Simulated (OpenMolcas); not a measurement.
# Re⁵⁺ among point charges: CASSCF and CASPT2 levels and susceptibility, part 2 of 2

Aim: the splitting of the states of Re⁵⁺ in the field of 6 point charges, its lowest levels with spin-orbit coupling and its magnetic susceptibility.

OpenMolcas 26.06; ANO-RCC-VDZP, DKH2, active space 2 electrons in 5 orbitals (5d), orbitals: per spin and parity. Surroundings: 6 point charges of -1.7 e arranged as an octahedron (Oh), 2.39 Å from the ion. The steps go on from the part before.

### Step 6. CASPT2: IPEA 0.25, imaginary shift 0.1 (closed shells correlated: 5s 5p)

File a.inp:

```
>>> COPY JOB001 $Project.JobIph
&CASPT2
Multistate=10 1 2 3 4 5 6 7 8 9 10
NoMult
Frozen=14 16
IPEA=0.25
Imaginary=0.1
MaxIter=60
WThr=0.0 0.3 0.05
PrWF=0.5
NoMix
>>> COPY JOB002 $Project.JobIph
&CASPT2
Multistate=15 1 2 3 4 5 6 7 8 9 10 11 12 13 14 15
NoMult
Frozen=14 16
IPEA=0.25
Imaginary=0.1
MaxIter=60
WThr=0.0 0.3 0.05
PrWF=0.5
NoMix
```

The log of the run:

```text
Orbital specifications:
      -----------------------

      Symmetry species                           1   2
                                                ag  au
      Frozen orbitals                           14  16
      Inactive orbitals                          1   3
      Active orbitals                            5   0
      Secondary orbitals                        16  13
      Deleted orbitals                           0   0
      Number of basis functions                 36  32
Type of calculation                        SS-CASPT2
      Fock operator                              state-specific
      IPEA shift                                 0.25
      Real shift                                 0.00
      Imaginary shift                            0.10
      The input orbitals will be transformed to quasi-canonical
Reference energy:      -16682.7164799632
      E2 (Non-variational):      -0.1599492145
      Shift correction:          -0.0000486084
      E2 (Variational):          -0.1599978229
      Total energy:          -16682.8764777861
      Residual norm:              0.0000002545
      Reference weight:           0.97411
      Contributions to the CASPT2 correlation energy
      Active & Virtual Only:         -0.0023976595
      One Inactive Excited:          -0.0547038067
      Two Inactive Excited:          -0.1028477483
Reference energy:      -16682.7164799632
      E2 (Non-variational):      -0.1596050089
      Shift correction:          -0.0000481924
      E2 (Variational):          -0.1596532013
      Total energy:          -16682.8761331645
      Residual norm:              0.0000002335
      Reference weight:           0.97423
      Contributions to the CASPT2 correlation energy
      Active & Virtual Only:         -0.0023823191
      One Inactive Excited:          -0.0544472393
      Two Inactive Excited:          -0.1027754505
::    CASPT2 Root  1     Total energy: -16682.87647779
::    CASPT2 Root  2     Total energy: -16682.87613316
::    CASPT2 Root  3     Total energy: -16682.87614090
::    CASPT2 Root  4     Total energy: -16682.86066987
::    CASPT2 Root  5     Total energy: -16682.86071524
::    CASPT2 Root  6     Total energy: -16682.85983033
::    CASPT2 Root  7     Total energy: -16682.84081778
::    CASPT2 Root  8     Total energy: -16682.81086316
::    CASPT2 Root  9     Total energy: -16682.81086874
::    CASPT2 Root 10     Total energy: -16682.81086186
Orbital specifications:
      -----------------------

      Symmetry species                           1   2
                                                ag  au
      Frozen orbitals                           14  16
      Inactive orbitals                          1   3
      Active orbitals                            5   0
      Secondary orbitals                        16  13
      Deleted orbitals                           0   0
      Number of basis functions                 36  32
Type of calculation                        SS-CASPT2
      Fock operator                              state-specific
      IPEA shift                                 0.25
      Real shift                                 0.00
      Imaginary shift                            0.10
      The input orbitals will be transformed to quasi-canonical
Reference energy:      -16682.6599675069
      E2 (Non-variational):      -0.1685151449
      Shift correction:          -0.0001385028
      E2 (Variational):          -0.1686536477
      Total energy:          -16682.8286211547
      Residual norm:              0.0000000323
      Reference weight:           0.96821
      Contributions to the CASPT2 correlation energy
      Active & Virtual Only:         -0.0084257138
      One Inactive Excited:          -0.0533835021
      Two Inactive Excited:          -0.1067059291
Reference energy:      -16682.6599675069
      E2 (Non-variational):      -0.1685157555
      Shift correction:          -0.0001404724
      E2 (Variational):          -0.1686562279
      Total energy:          -16682.8286237348
      Residual norm:              0.0000000331
      Reference weight:           0.96816
      Contributions to the CASPT2 correlation energy
      Active & Virtual Only:         -0.0084416577
      One Inactive Excited:          -0.0533688416
      Two Inactive Excited:          -0.1067052563
::    CASPT2 Root  1     Total energy: -16682.82862115
::    CASPT2 Root  2     Total energy: -16682.82862373
::    CASPT2 Root  3     Total energy: -16682.82862392
::    CASPT2 Root  4     Total energy: -16682.82355029
::    CASPT2 Root  5     Total energy: -16682.82356905
::    CASPT2 Root  6     Total energy: -16682.79465863
::    CASPT2 Root  7     Total energy: -16682.79511996
::    CASPT2 Root  8     Total energy: -16682.79510900
::    CASPT2 Root  9     Total energy: -16682.78613652
::    CASPT2 Root 10     Total energy: -16682.78614310
::    CASPT2 Root 11     Total energy: -16682.78531382
::    CASPT2 Root 12     Total energy: -16682.78700913
::    CASPT2 Root 13     Total energy: -16682.77810637
::    CASPT2 Root 14     Total energy: -16682.77805355
::    CASPT2 Root 15     Total energy: -16682.68174035
```

This run took 2.8 s in all on 1 thread of Intel Xeon Platinum 8559C (Emerald Rapids), shared host.

SS-CASPT2: lowest energy less the reference's lowest, -0.1598 hartree; reference weights 0.967 to 0.975.

Spin-free states, with their symmetry labels:

```tsv
state	degeneracy	E (cm-1)	free-ion L (%)
3T1	3	0	F (99)
3T2	3	3478	F (100)
3A2	1	7777	F (100)
1T2	3	10453	D (90)
1E	2	11564	D (75)
3T1	3	14351	P (99)
1T2	3	17841	G (90)
1A1	1	19586	G (97)
1T1	3	19837	G (100)
1E	2	21546	G (75)
1A1	1	42690	S (97)
```

With spin-orbit coupling:

```
E (cm-1)  Degeneracy  Label  2S+1
       0           2      E     3
     870           3     T2     3
    9530           3     T1     3
   10510           3     T2     3
   11290           1     A2     3
   14200           1     A1     3
   16910           3     T1     3
   17470           2      E     3
   17660           1     A1     3
   18870           2      E     3
   18990           3     T2     1
   19970           3     T2     3
   22220           3     T1     3
   29510           3     T2     1
   29810           2      E     1
   31130           1     A1     1
   31450           3     T1     1
   32110           3     T2     1
   35040           2      E     1
   56080           1     A1     1
```

Powder χT (cm³ K/mol): 0.00 at 2 K, 0.00 at 5 K, 0.00 at 10 K, 0.01 at 20 K, 0.02 at 50 K, 0.05 at 100 K, 0.07 at 150 K, 0.09 at 200 K, 0.12 at 250 K, 0.14 at 300 K.

A ligand-field fit to the states below 45000 cm-1 gives 10Dq = 4546 cm-1, B = 787 cm-1 and C = 3161 cm-1 (C/B = 4.02), with a deviation of 325 cm-1.

### Step 7. The methods side by side

A. CASSCF
B. SS-CASPT2, IPEA 0.25, imaginary shift 0.1 (closed shells correlated: 5s 5p)

```tsv
method	ground state	first state of that spin (cm-1)	first gap with spin-orbit (cm-1)	χT at 300 K
A	3T1	3T2 3409	919.7	0.13
B	3T1	3T2 3478	868.2	0.14
```

### Step 8. What came out

The summary covers parts 1 to 2.

```
                                            quantity                                                                        value
                                              method  SS-CASPT2, IPEA 0.25, imaginary shift 0.1 (closed shells correlated: 5s 5p)
                              spin-free ground state                                              3T1, 3-fold in its orbital part
first state of the same spin within the active space                                                             3T2 at 3480 cm⁻¹
                                        lowest level                                               2-fold E, g = 0.00, 0.00, 0.00
                                          next level                                                                   868.2 cm⁻¹
                                         χT at 300 K                                                               0.14 cm³ K/mol
                           effective moment at 300 K                                                                      1.06 μB
```

Cost by method:

```tsv
method	time of its own steps	time with the reference
A. CASSCF	5.7 s	5.7 s
B. SS-CASPT2, IPEA 0.25, imaginary shift 0.1, +5s 5p	2.8 s	8.5 s
```

Times are of one thread on a shared host.

**Reading.** The spin-free ground state (3T1) comes to 99 % from free-ion F terms and keeps the highest spin of the shell. χT at 300 K is 0.14, against 1.00 cm³ K/mol for the spin alone, so spin-orbit coupling lowers it. A ligand-field fit to the states below 45000 cm-1 gives 10Dq = 4546 cm-1, B = 787 cm-1 and C = 3161 cm-1 (C/B = 4.02), with a deviation of 325 cm-1. CASPT2 does not keep the components of a term degenerate, and the means are used. The field of point charges can differ much from that of real complexes. This is an electrostatic model: the charges have no orbitals.
